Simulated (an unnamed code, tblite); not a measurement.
# The cluster Cr5O15: isomers from a random search, part 2 of 3

Aim: relax the candidate shapes of the cluster Cr5O15 that a cheap search turned up, and see how the levels of theory order them.

unnamed code, Gaussian basis; relaxed with r2SCAN-D4/def2-SVP, singlet. Earlier steps stand in the parts before.

**3. Relaxing candidate B**

Contents of in.yaml:

```yaml
crystal:
  periodic: [false, false, false]
  atoms:
    - {symbol: Cr, position_ang: [0.552440, -0.132350, 1.425570]}
    - {symbol: Cr, position_ang: [0.028780, -2.188000, -1.463500]}
    - {symbol: Cr, position_ang: [-1.569750, 0.666990, 0.417520]}
    - {symbol: Cr, position_ang: [1.314560, -0.144310, -1.489580]}
    - {symbol: Cr, position_ang: [0.501190, 1.888920, -0.334680]}
    - {symbol: O, position_ang: [1.412500, 2.338790, 1.198500]}
    - {symbol: O, position_ang: [2.192890, 0.361280, 1.754060]}
    - {symbol: O, position_ang: [-2.010020, -0.360790, -1.079490]}
    - {symbol: O, position_ang: [1.419060, 1.337920, 2.116070]}
    - {symbol: O, position_ang: [-1.169970, -0.754630, 1.541540]}
    - {symbol: O, position_ang: [1.228420, -1.803100, 0.947080]}
    - {symbol: O, position_ang: [-2.992030, -0.158600, -0.272330]}
    - {symbol: O, position_ang: [1.797640, 1.371480, -1.201090]}
    - {symbol: O, position_ang: [-1.000680, 2.315980, 0.535570]}
    - {symbol: O, position_ang: [-1.525680, -1.641390, -1.081520]}
    - {symbol: O, position_ang: [0.945510, -1.151770, -0.124000]}
    - {symbol: O, position_ang: [0.665640, -3.564150, -1.625710]}
    - {symbol: O, position_ang: [-1.002230, 0.380080, 2.081870]}
    - {symbol: O, position_ang: [-1.245820, 2.125790, -0.707240]}
    - {symbol: O, position_ang: [0.457550, -0.888130, -2.638630]}
basis:
  gaussian: {orbitals: def2-SVP}
hamiltonian: {xc: r2scan, dispersion: d4}
scf: {lower_state_search: "off"}
output: {orbitals: {seedname: orbitals}}
relax: {f_tol: 0.03, max_steps: 70}
```

On the command line:

```
$ dft run in.yaml --threads 2 --pin off --events-out ev --progress --plain --max-ram 22528MiB --backend cuda --devices 0, --max-vram 18GiB
```

Log:

```text
Functional definition: r2SCAN
  name "r2SCAN"
  cite "Furness, Kaplan, Ning, Perdew & Sun, J. Phys. Chem. Lett. 11, 8208 (2020) doi:10.1021/acs.jpclett.0c02405"
  cite "Furness, Kaplan, Ning, Perdew & Sun, J. Phys. Chem. Lett. 11, 9248 (2020) doi:10.1021/acs.jpclett.0c03077"
  parent r2scan
  parameter k0 = 0.174
  parameter k1 = 0.065
  parameter a1 = 4.9479
  exchange = r2scan_x(k0 = k0, k1 = k1, a1 = a1)
  correlation = r2scan_c
these checks for a lower state are left out or cut short: stability, starts, cluster_reference, orbital_swaps, neighbouring_geometries, increment
4130 factors; their error is unknown
mean field evaluation 1: about -172698.7487 eV, gradient 1.5e2 eV
mean field evaluation 2: about -170715.5658 eV, gradient 7.3e2 eV
mean field evaluation 4: about -171715.0681 eV, gradient 5.8e2 eV
mean field evaluation 8: about -172739.8722 eV, gradient 1.2e1 eV
mean field evaluation 16: about -172740.3219 eV, gradient 4.9e-5 eV
mean field -172740.32190962 eV, -6348.0897425830 hartree, gradient 2.8e-6 eV, S^2 0.000000; 0 other end points of the search recorded, 0 dependent functions left out
the calculation of the forces begins
reference -172740.32196771 eV, -6348.0897447176 hartree; 120, 120 occupied and 245, 245 virtual orbitals, 4130 factors
relax step   1: F+E_penalty+E_count = -172740.73998498 eV  Δ(F+E_penalty+E_count) = +0.000e0 eV  max|allowed force component| = 7.240e0 eV/Å  Δτ_max = 0.0000 Å  (103 SCF iters, accepted)
these checks for a lower state are left out or cut short: stability, starts, cluster_reference, orbital_swaps, neighbouring_geometries, increment
4130 factors; their error is unknown
mean field -172743.59845816 eV, -6348.2101535211 hartree, gradient 2.1e-6 eV, S^2 0.000000; 0 other end points of the search recorded, 0 dependent functions left out
the calculation of the forces begins
reference -172743.59851682 eV, -6348.2101556766 hartree; 120, 120 occupied and 245, 245 virtual orbitals, 4130 factors
relax step   2: F+E_penalty+E_count = -172744.00648936 eV  Δ(F+E_penalty+E_count) = -3.267e0 eV  max|allowed force component| = 3.623e0 eV/Å  Δτ_max = 0.1091 Å  (73 SCF iters, accepted)
these checks for a lower state are left out or cut short: stability, starts, cluster_reference, orbital_swaps, neighbouring_geometries, increment
4130 factors; their error is unknown
mean field evaluation 32: about -172745.3777 eV, gradient 1.1e0 eV
mean field -172745.29322769 eV, -6348.2724351523 hartree, gradient 1.4e-6 eV, S^2 0.000000; 0 other end points of the search recorded, 0 dependent functions left out
the calculation of the forces begins
reference -172745.29328578 eV, -6348.2724372872 hartree; 120, 120 occupied and 245, 245 virtual orbitals, 4130 factors
relax step   3: F+E_penalty+E_count = -172745.69139696 eV  Δ(F+E_penalty+E_count) = -1.685e0 eV  max|allowed force component| = 1.026e0 eV/Å  Δτ_max = 0.1904 Å  (72 SCF iters, accepted)
[... from here on, the SCF cycles and remarks between the steps are left out ...]
relax step   4: F+E_penalty+E_count = -172746.28862493 eV  Δ(F+E_penalty+E_count) = -5.972e-1 eV  max|allowed force component| = 1.288e0 eV/Å  Δτ_max = 0.2000 Å  (69 SCF iters, accepted)
relax step   5: F+E_penalty+E_count = -172747.26744034 eV  Δ(F+E_penalty+E_count) = -9.788e-1 eV  max|allowed force component| = 2.839e0 eV/Å  Δτ_max = 0.1997 Å  (84 SCF iters, accepted)
relax step   6: F+E_penalty+E_count = -172748.70127514 eV  Δ(F+E_penalty+E_count) = -1.434e0 eV  max|allowed force component| = 3.539e0 eV/Å  Δτ_max = 0.1986 Å  (99 SCF iters, accepted)
relax step   7: F+E_penalty+E_count = -172749.95709253 eV  Δ(F+E_penalty+E_count) = -1.256e0 eV  max|allowed force component| = 2.518e0 eV/Å  Δτ_max = 0.1949 Å  (74 SCF iters, accepted)
relax step   8: F+E_penalty+E_count = -172751.41215351 eV  Δ(F+E_penalty+E_count) = -1.455e0 eV  max|allowed force component| = 1.424e0 eV/Å  Δτ_max = 0.1948 Å  (72 SCF iters, accepted)
relax step   9: F+E_penalty+E_count = -172752.01962155 eV  Δ(F+E_penalty+E_count) = -6.075e-1 eV  max|allowed force component| = 1.216e0 eV/Å  Δτ_max = 0.1948 Å  (62 SCF iters, accepted)
relax step  10: F+E_penalty+E_count = -172752.47166195 eV  Δ(F+E_penalty+E_count) = -4.520e-1 eV  max|allowed force component| = 1.009e0 eV/Å  Δτ_max = 0.1992 Å  (70 SCF iters, accepted)
relax step  11: F+E_penalty+E_count = -172753.05552362 eV  Δ(F+E_penalty+E_count) = -5.839e-1 eV  max|allowed force component| = 1.502e0 eV/Å  Δτ_max = 0.1946 Å  (73 SCF iters, accepted)
relax step  12: F+E_penalty+E_count = -172753.55913412 eV  Δ(F+E_penalty+E_count) = -5.036e-1 eV  max|allowed force component| = 1.022e0 eV/Å  Δτ_max = 0.1943 Å  (75 SCF iters, accepted)
relax step  13: F+E_penalty+E_count = -172753.76309712 eV  Δ(F+E_penalty+E_count) = -2.040e-1 eV  max|allowed force component| = 4.977e-1 eV/Å  Δτ_max = 0.1998 Å  (64 SCF iters, accepted)
relax step  14: F+E_penalty+E_count = -172753.84235967 eV  Δ(F+E_penalty+E_count) = -7.926e-2 eV  max|allowed force component| = 4.532e-1 eV/Å  Δτ_max = 0.1382 Å  (66 SCF iters, accepted)
relax step  15: F+E_penalty+E_count = -172753.89595907 eV  Δ(F+E_penalty+E_count) = -5.360e-2 eV  max|allowed force component| = 4.530e-1 eV/Å  Δτ_max = 0.0967 Å  (64 SCF iters, accepted)
relax step  16: F+E_penalty+E_count = -172753.93028850 eV  Δ(F+E_penalty+E_count) = -3.433e-2 eV  max|allowed force component| = 3.268e-1 eV/Å  Δτ_max = 0.1073 Å  (63 SCF iters, accepted)
relax step  17: F+E_penalty+E_count = -172753.96145875 eV  Δ(F+E_penalty+E_count) = -3.117e-2 eV  max|allowed force component| = 2.975e-1 eV/Å  Δτ_max = 0.0658 Å  (66 SCF iters, accepted)
relax step  18: F+E_penalty+E_count = -172753.98639873 eV  Δ(F+E_penalty+E_count) = -2.494e-2 eV  max|allowed force component| = 3.373e-1 eV/Å  Δτ_max = 0.1124 Å  (60 SCF iters, accepted)
relax step  19: F+E_penalty+E_count = -172753.99833492 eV  Δ(F+E_penalty+E_count) = -1.194e-2 eV  max|allowed force component| = 2.125e-1 eV/Å  Δτ_max = 0.0670 Å  (51 SCF iters, accepted)
relax step  20: F+E_penalty+E_count = -172754.00589460 eV  Δ(F+E_penalty+E_count) = -7.560e-3 eV  max|allowed force component| = 1.028e-1 eV/Å  Δτ_max = 0.0641 Å  (53 SCF iters, accepted)
relax step  21: F+E_penalty+E_count = -172754.00717035 eV  Δ(F+E_penalty+E_count) = -1.276e-3 eV  max|allowed force component| = 1.780e-1 eV/Å  Δτ_max = 0.0193 Å  (53 SCF iters, accepted)
relax step  22: F+E_penalty+E_count = -172754.00913871 eV  Δ(F+E_penalty+E_count) = -1.968e-3 eV  max|allowed force component| = 9.399e-2 eV/Å  Δτ_max = 0.0126 Å  (47 SCF iters, accepted)
relax step  23: F+E_penalty+E_count = -172754.01134303 eV  Δ(F+E_penalty+E_count) = -2.204e-3 eV  max|allowed force component| = 1.228e-1 eV/Å  Δτ_max = 0.0372 Å  (53 SCF iters, accepted)
relax step  24: F+E_penalty+E_count = -172754.01776258 eV  Δ(F+E_penalty+E_count) = -6.420e-3 eV  max|allowed force component| = 1.961e-1 eV/Å  Δτ_max = 0.0673 Å  (55 SCF iters, accepted)
relax step  25: F+E_penalty+E_count = -172754.01547261 eV  Δ(F+E_penalty+E_count) = +2.290e-3 eV  max|allowed force component| = 5.328e-1 eV/Å  Δτ_max = 0.1950 Å  (61 SCF iters, rejected (line search))
relax step  26: F+E_penalty+E_count = -172754.03446935 eV  Δ(F+E_penalty+E_count) = -1.671e-2 eV  max|allowed force component| = 1.667e-1 eV/Å  Δτ_max = 0.0931 Å  (62 SCF iters, accepted)
relax step  27: F+E_penalty+E_count = -172754.05763269 eV  Δ(F+E_penalty+E_count) = -2.316e-2 eV  max|allowed force component| = 2.083e-1 eV/Å  Δτ_max = 0.0982 Å  (61 SCF iters, accepted)
relax step  28: F+E_penalty+E_count = -172754.10755470 eV  Δ(F+E_penalty+E_count) = -4.992e-2 eV  max|allowed force component| = 3.635e-1 eV/Å  Δτ_max = 0.1497 Å  (60 SCF iters, accepted)
relax step  29: F+E_penalty+E_count = -172754.22891371 eV  Δ(F+E_penalty+E_count) = -1.214e-1 eV  max|allowed force component| = 6.891e-1 eV/Å  Δτ_max = 0.1943 Å  (59 SCF iters, accepted)
relax step  30: F+E_penalty+E_count = -172754.51902835 eV  Δ(F+E_penalty+E_count) = -2.901e-1 eV  max|allowed force component| = 1.274e0 eV/Å  Δτ_max = 0.1944 Å  (58 SCF iters, accepted)
relax step  31: F+E_penalty+E_count = -172754.84962046 eV  Δ(F+E_penalty+E_count) = -3.306e-1 eV  max|allowed force component| = 1.201e0 eV/Å  Δτ_max = 0.1946 Å  (56 SCF iters, accepted)
relax step  32: F+E_penalty+E_count = -172754.70878606 eV  Δ(F+E_penalty+E_count) = +1.408e-1 eV  max|allowed force component| = 5.024e0 eV/Å  Δτ_max = 0.1956 Å  (53 SCF iters, rejected (line search))
relax step  33: F+E_penalty+E_count = -172755.04111057 eV  Δ(F+E_penalty+E_count) = -1.915e-1 eV  max|allowed force component| = 6.002e-1 eV/Å  Δτ_max = 0.0953 Å  (52 SCF iters, accepted)
relax step  34: F+E_penalty+E_count = -172755.18220161 eV  Δ(F+E_penalty+E_count) = -1.411e-1 eV  max|allowed force component| = 5.447e-1 eV/Å  Δτ_max = 0.0951 Å  (54 SCF iters, accepted)
relax step  35: F+E_penalty+E_count = -172755.31369413 eV  Δ(F+E_penalty+E_count) = -1.315e-1 eV  max|allowed force component| = 4.471e-1 eV/Å  Δτ_max = 0.1476 Å  (54 SCF iters, accepted)
relax step  36: F+E_penalty+E_count = -172755.43832873 eV  Δ(F+E_penalty+E_count) = -1.246e-1 eV  max|allowed force component| = 6.083e-1 eV/Å  Δτ_max = 0.1950 Å  (58 SCF iters, accepted)
relax step  37: F+E_penalty+E_count = -172755.58126422 eV  Δ(F+E_penalty+E_count) = -1.429e-1 eV  max|allowed force component| = 4.208e-1 eV/Å  Δτ_max = 0.1950 Å  (68 SCF iters, accepted)
relax step  38: F+E_penalty+E_count = -172755.77170356 eV  Δ(F+E_penalty+E_count) = -1.904e-1 eV  max|allowed force component| = 6.635e-1 eV/Å  Δτ_max = 0.1954 Å  (62 SCF iters, accepted)
relax step  39: F+E_penalty+E_count = -172755.87932161 eV  Δ(F+E_penalty+E_count) = -1.076e-1 eV  max|allowed force component| = 1.712e0 eV/Å  Δτ_max = 0.1970 Å  (57 SCF iters, accepted)
relax step  40: F+E_penalty+E_count = -172756.05571118 eV  Δ(F+E_penalty+E_count) = -1.764e-1 eV  max|allowed force component| = 6.649e-1 eV/Å  Δτ_max = 0.1318 Å  (49 SCF iters, accepted)
relax step  41: F+E_penalty+E_count = -172756.15993020 eV  Δ(F+E_penalty+E_count) = -1.042e-1 eV  max|allowed force component| = 7.344e-1 eV/Å  Δτ_max = 0.1945 Å  (56 SCF iters, accepted)
relax step  42: F+E_penalty+E_count = -172756.24130138 eV  Δ(F+E_penalty+E_count) = -8.137e-2 eV  max|allowed force component| = 4.053e-1 eV/Å  Δτ_max = 0.1770 Å  (55 SCF iters, accepted)
relax step  43: F+E_penalty+E_count = -172756.31921588 eV  Δ(F+E_penalty+E_count) = -7.791e-2 eV  max|allowed force component| = 4.865e-1 eV/Å  Δτ_max = 0.1545 Å  (56 SCF iters, accepted)
relax step  44: F+E_penalty+E_count = -172756.37742889 eV  Δ(F+E_penalty+E_count) = -5.821e-2 eV  max|allowed force component| = 7.780e-1 eV/Å  Δτ_max = 0.1967 Å  (57 SCF iters, accepted)
relax step  45: F+E_penalty+E_count = -172756.30352527 eV  Δ(F+E_penalty+E_count) = +7.390e-2 eV  max|allowed force component| = 1.065e0 eV/Å  Δτ_max = 0.1999 Å  (49 SCF iters, rejected (line search))
relax step  46: F+E_penalty+E_count = -172756.42853907 eV  Δ(F+E_penalty+E_count) = -5.111e-2 eV  max|allowed force component| = 2.378e-1 eV/Å  Δτ_max = 0.0959 Å  (50 SCF iters, accepted)
relax step  47: F+E_penalty+E_count = -172756.44856816 eV  Δ(F+E_penalty+E_count) = -2.003e-2 eV  max|allowed force component| = 2.503e-1 eV/Å  Δτ_max = 0.0999 Å  (46 SCF iters, accepted)
relax step  48: F+E_penalty+E_count = -172756.46364415 eV  Δ(F+E_penalty+E_count) = -1.508e-2 eV  max|allowed force component| = 1.948e-1 eV/Å  Δτ_max = 0.1293 Å  (49 SCF iters, accepted)
relax step  49: F+E_penalty+E_count = -172756.47770661 eV  Δ(F+E_penalty+E_count) = -1.406e-2 eV  max|allowed force component| = 1.639e-1 eV/Å  Δτ_max = 0.0611 Å  (49 SCF iters, accepted)
relax step  50: F+E_penalty+E_count = -172756.49734462 eV  Δ(F+E_penalty+E_count) = -1.964e-2 eV  max|allowed force component| = 5.614e-1 eV/Å  Δτ_max = 0.1869 Å  (58 SCF iters, accepted)
relax step  51: F+E_penalty+E_count = -172756.58137827 eV  Δ(F+E_penalty+E_count) = -8.403e-2 eV  max|allowed force component| = 4.670e-1 eV/Å  Δτ_max = 0.1999 Å  (55 SCF iters, accepted)
relax step  52: F+E_penalty+E_count = -172756.57135564 eV  Δ(F+E_penalty+E_count) = +1.002e-2 eV  max|allowed force component| = 1.191e0 eV/Å  Δτ_max = 0.1945 Å  (53 SCF iters, rejected (line search))
relax step  53: F+E_penalty+E_count = -172756.63165620 eV  Δ(F+E_penalty+E_count) = -5.028e-2 eV  max|allowed force component| = 2.406e-1 eV/Å  Δτ_max = 0.0972 Å  (49 SCF iters, accepted)
relax step  54: F+E_penalty+E_count = -172756.66017364 eV  Δ(F+E_penalty+E_count) = -2.852e-2 eV  max|allowed force component| = 2.941e-1 eV/Å  Δτ_max = 0.0972 Å  (48 SCF iters, accepted)
relax step  55: F+E_penalty+E_count = -172756.67127084 eV  Δ(F+E_penalty+E_count) = -1.110e-2 eV  max|allowed force component| = 1.375e-1 eV/Å  Δτ_max = 0.0515 Å  (44 SCF iters, accepted)
relax step  56: F+E_penalty+E_count = -172756.67399969 eV  Δ(F+E_penalty+E_count) = -2.729e-3 eV  max|allowed force component| = 7.911e-2 eV/Å  Δτ_max = 0.0116 Å  (40 SCF iters, accepted)
relax step  57: F+E_penalty+E_count = -172756.66584805 eV  Δ(F+E_penalty+E_count) = +8.152e-3 eV  max|allowed force component| = 1.911e-1 eV/Å  Δτ_max = 0.0618 Å  (44 SCF iters, rejected (line search))
relax step  58: F+E_penalty+E_count = -172756.67572255 eV  Δ(F+E_penalty+E_count) = -1.723e-3 eV  max|allowed force component| = 4.102e-2 eV/Å  Δτ_max = 0.0199 Å  (40 SCF iters, accepted)
relax step  59: F+E_penalty+E_count = -172756.67613742 eV  Δ(F+E_penalty+E_count) = -4.149e-4 eV  max|allowed force component| = 3.230e-2 eV/Å  Δτ_max = 0.0062 Å  (41 SCF iters, accepted)
these checks for a lower state are left out or cut short: stability, starts, cluster_reference, orbital_swaps, neighbouring_geometries, increment
4130 factors; their error is unknown
mean field -172756.28709871 eV, -6348.6764524603 hartree, gradient 2.6e-6 eV, S^2 0.000000; 0 other end points of the search recorded, 0 dependent functions left out
the calculation of the forces begins
reference -172756.28716858 eV, -6348.6764550283 hartree; 120, 120 occupied and 245, 245 virtual orbitals, 4130 factors
relax step  60: F+E_penalty+E_count = -172756.67656908 eV  Δ(F+E_penalty+E_count) = -4.317e-4 eV  max|allowed force component| = 2.213e-2 eV/Å  Δτ_max = 0.0082 Å  (40 SCF iters, accepted)
Total energy: -172756.67663896 eV, -6348.6907678006 hartree
Atom 0 at     0.112120    -0.953465     1.605457 Å, force    -0.007520     0.012147     0.008953 eV/Å
Atom 1 at     0.562798    -2.573272    -1.588520 Å, force     0.000549    -0.003933    -0.005191 eV/Å
Atom 2 at    -1.476075     1.109809     0.601256 Å, force    -0.005639    -0.012136     0.005999 eV/Å
Atom 3 at    -0.075899    -0.253836    -1.417205 Å, force     0.002242    -0.011268    -0.022128 eV/Å
Atom 4 at     0.902256     2.222179    -0.000844 Å, force    -0.005272    -0.001933    -0.009373 eV/Å
Atom 5 at     1.831341     3.399770    -0.336093 Å, force    -0.001231     0.000543     0.004957 eV/Å
Atom 6 at     1.738312     1.309438     1.355587 Å, force     0.008659    -0.017487     0.002394 eV/Å
Atom 7 at    -1.722231     0.383678    -1.303639 Å, force     0.002998    -0.021842    -0.009810 eV/Å
Atom 8 at     1.642672    -0.010312     1.519377 Å, force     0.000616     0.014772    -0.000812 eV/Å
Atom 9 at    -1.731262    -0.430849     1.846102 Å, force    -0.004052    -0.010944    -0.001123 eV/Å
Atom 10 at     0.358663    -2.159528     2.523502 Å, force     0.000155    -0.011635    -0.008363 eV/Å
Atom 11 at    -2.814890     0.506969    -0.418276 Å, force     0.003638     0.019081     0.016160 eV/Å
Atom 12 at     1.136960     0.877154    -1.150645 Å, force     0.003509     0.002929     0.016497 eV/Å
Atom 13 at    -0.613375     2.763010     1.036748 Å, force     0.009092     0.005550    -0.006139 eV/Å
Atom 14 at    -0.418259    -3.775827    -1.727428 Å, force    -0.003824     0.002833     0.002055 eV/Å
Atom 15 at     0.084771    -1.514844    -0.119811 Å, force     0.005332     0.000774     0.005033 eV/Å
Atom 16 at     2.066176    -2.971128    -1.616632 Å, force    -0.001600     0.007839     0.000897 eV/Å
Atom 17 at    -0.804983     0.544012     2.322138 Å, force     0.000326     0.017345    -0.009620 eV/Å
Atom 18 at    -0.969915     2.796383    -0.341351 Å, force    -0.008706    -0.000715     0.001316 eV/Å
Atom 19 at     0.190821    -1.269334    -2.789713 Å, force     0.000728     0.008080     0.008297 eV/Å
Dipole moment:    -0.367318     0.486775     0.377822 e Å
Checks for a lower state left out: stability, starts, cluster_reference, orbital_swaps, neighbouring_geometries, increment
```

It took 5.1 min on 1 × H100 (card shared with other runs) with 2 threads of AMD EPYC 7R13, shared host; peak host memory 1.1 GiB.

Step by step: (not every step is listed) (the energy doesn't fall at every step)

```csv
step,energy from step 1 (eV),largest force component (eV/Å)
1,0.0000,7.2399
2,-3.2665,3.6230
3,-4.9514,1.0263
4,-5.5486,1.2877
5,-6.5275,2.8385
6,-7.9613,3.5386
7,-9.2171,2.5180
8,-10.6722,1.4239
9,-11.2796,1.2158
13,-13.0231,0.4977
17,-13.2215,0.2975
21,-13.2672,0.1780
25,-13.2755,0.5328
29,-13.4889,0.6891
33,-14.3011,0.6002
37,-14.8413,0.4208
41,-15.4199,0.7344
45,-15.5635,1.0650
49,-15.7377,0.1639
53,-15.8917,0.2406
55,-15.9313,0.1375
56,-15.9340,0.0791
57,-15.9259,0.1911
58,-15.9357,0.0410
59,-15.9362,0.0323
60,-15.9366,0.0221
```


```csv
bond,before (Å),after (Å),change (Å)
O8–O15,1.369,4.380,+3.011
O6–O9,1.358,3.887,+2.529
Cr4–O8,3.357,1.769,-1.588
O11–O16,1.285,2.735,+1.449
Cr5–O7,3.092,1.836,-1.255
Cr1–O7,1.744,2.798,+1.053
Cr4–Cr5,2.476,3.016,+0.540
Cr1–O11,1.865,1.536,-0.329
```

Contacts that opened: Cr1–Cr5 2.68 to 3.65 Å, Cr1–O7 1.74 to 2.80 Å, O6–O9 1.36 to 3.89 Å, O8–O15 1.37 to 4.38 Å, O11–O16 1.29 to 2.73 Å.

**4. The relaxed candidates**

```csv
candidate,point group,"bonds (count, mean Å)",energy above the lowest (kcal/mol)
A,C1,"Cr–O 21, 1.74; O–O 3, 1.40",0.0
B,C1,"Cr–O 24, 1.81; O–O 4, 1.40",9.7
```

**5. Candidate B, GFN1-xTB**

Tight binding, by tblite at 300 K electronic temperature and without a spin-polarisation term:

```python
tblite.interface.Calculator('GFN1-xTB', numbers, positions, charge=0, uhf=0).singlepoint()
```

Energy -2158.1956 eV, HOMO -14.89 eV, LUMO -14.52 eV.

**6. Candidate B, GFN2-xTB**

Tight binding, by tblite at 300 K electronic temperature and without a spin-polarisation term:

```python
tblite.interface.Calculator('GFN2-xTB', numbers, positions, charge=0, uhf=0).singlepoint()
```

Energy -1934.9592 eV, HOMO -12.33 eV, LUMO -11.98 eV.

**7. Candidate B, PBE0-D4/def2-TZVP**

start.molden holds the orbitals of an earlier run on this state, given as this run's starting guess.

Contents of in.yaml:

```yaml
crystal:
  periodic: [false, false, false]
  atoms:
    - {symbol: Cr, position_ang: [0.112120, -0.953465, 1.605457]}
    - {symbol: Cr, position_ang: [0.562798, -2.573272, -1.588520]}
    - {symbol: Cr, position_ang: [-1.476075, 1.109809, 0.601256]}
    - {symbol: Cr, position_ang: [-0.075899, -0.253836, -1.417205]}
    - {symbol: Cr, position_ang: [0.902256, 2.222179, -0.000844]}
    - {symbol: O, position_ang: [1.831341, 3.399770, -0.336093]}
    - {symbol: O, position_ang: [1.738312, 1.309438, 1.355587]}
    - {symbol: O, position_ang: [-1.722231, 0.383678, -1.303639]}
    - {symbol: O, position_ang: [1.642672, -0.010312, 1.519377]}
    - {symbol: O, position_ang: [-1.731262, -0.430849, 1.846102]}
    - {symbol: O, position_ang: [0.358663, -2.159528, 2.523502]}
    - {symbol: O, position_ang: [-2.814890, 0.506969, -0.418276]}
    - {symbol: O, position_ang: [1.136960, 0.877154, -1.150645]}
    - {symbol: O, position_ang: [-0.613375, 2.763010, 1.036748]}
    - {symbol: O, position_ang: [-0.418259, -3.775827, -1.727428]}
    - {symbol: O, position_ang: [0.084771, -1.514844, -0.119811]}
    - {symbol: O, position_ang: [2.066176, -2.971128, -1.616632]}
    - {symbol: O, position_ang: [-0.804983, 0.544012, 2.322138]}
    - {symbol: O, position_ang: [-0.969915, 2.796383, -0.341351]}
    - {symbol: O, position_ang: [0.190821, -1.269334, -2.789713]}
basis:
  gaussian: {orbitals: def2-TZVP, fitting: {mean_field: def2-universal-jkfit}, initial_orbitals: start.molden}
hamiltonian: {xc: pbe0, dispersion: d4}
scf: {omitted_lower_state_checks: [starts]}
output: {orbitals: {seedname: orbitals}}
```

Launched as before.

Log, cut to the lines that bear on the results:

```text
Functional definition: PBE0
  name "PBE0"
  cite "Adamo & Barone, J. Chem. Phys. 110, 6158 (1999) doi:10.1063/1.478522"
  cite "Perdew, Burke & Ernzerhof, Phys. Rev. Lett. 77, 3865 (1996) doi:10.1103/PhysRevLett.77.3865"
  parent pbe
[...]
2475 factors; integrals over basis functions are off by at most 8.8e-1 eV
[...]
mean field -172760.63637392 eV, -6348.8362853763 hartree, gradient 2.4e-5 eV, S^2 0.000000; 0 other end points of the search recorded, 0 dependent functions left out
reference -172760.63645062 eV, -6348.8362881951 hartree; 120, 120 occupied and 570, 570 virtual orbitals, 2475 factors
Total energy: -172761.93483643 eV, -6348.8840029935 hartree
Checks for a lower state left out: starts
```

Run time: 10 s. Hardware: 1 × H100 (card shared with other runs) with 2 threads of AMD EPYC 7R13, shared host; peak host memory 1.1 GiB.

From the report: HOMO -7.55 eV, LUMO -5.55 eV.

(Continued in part 3 of 3.)
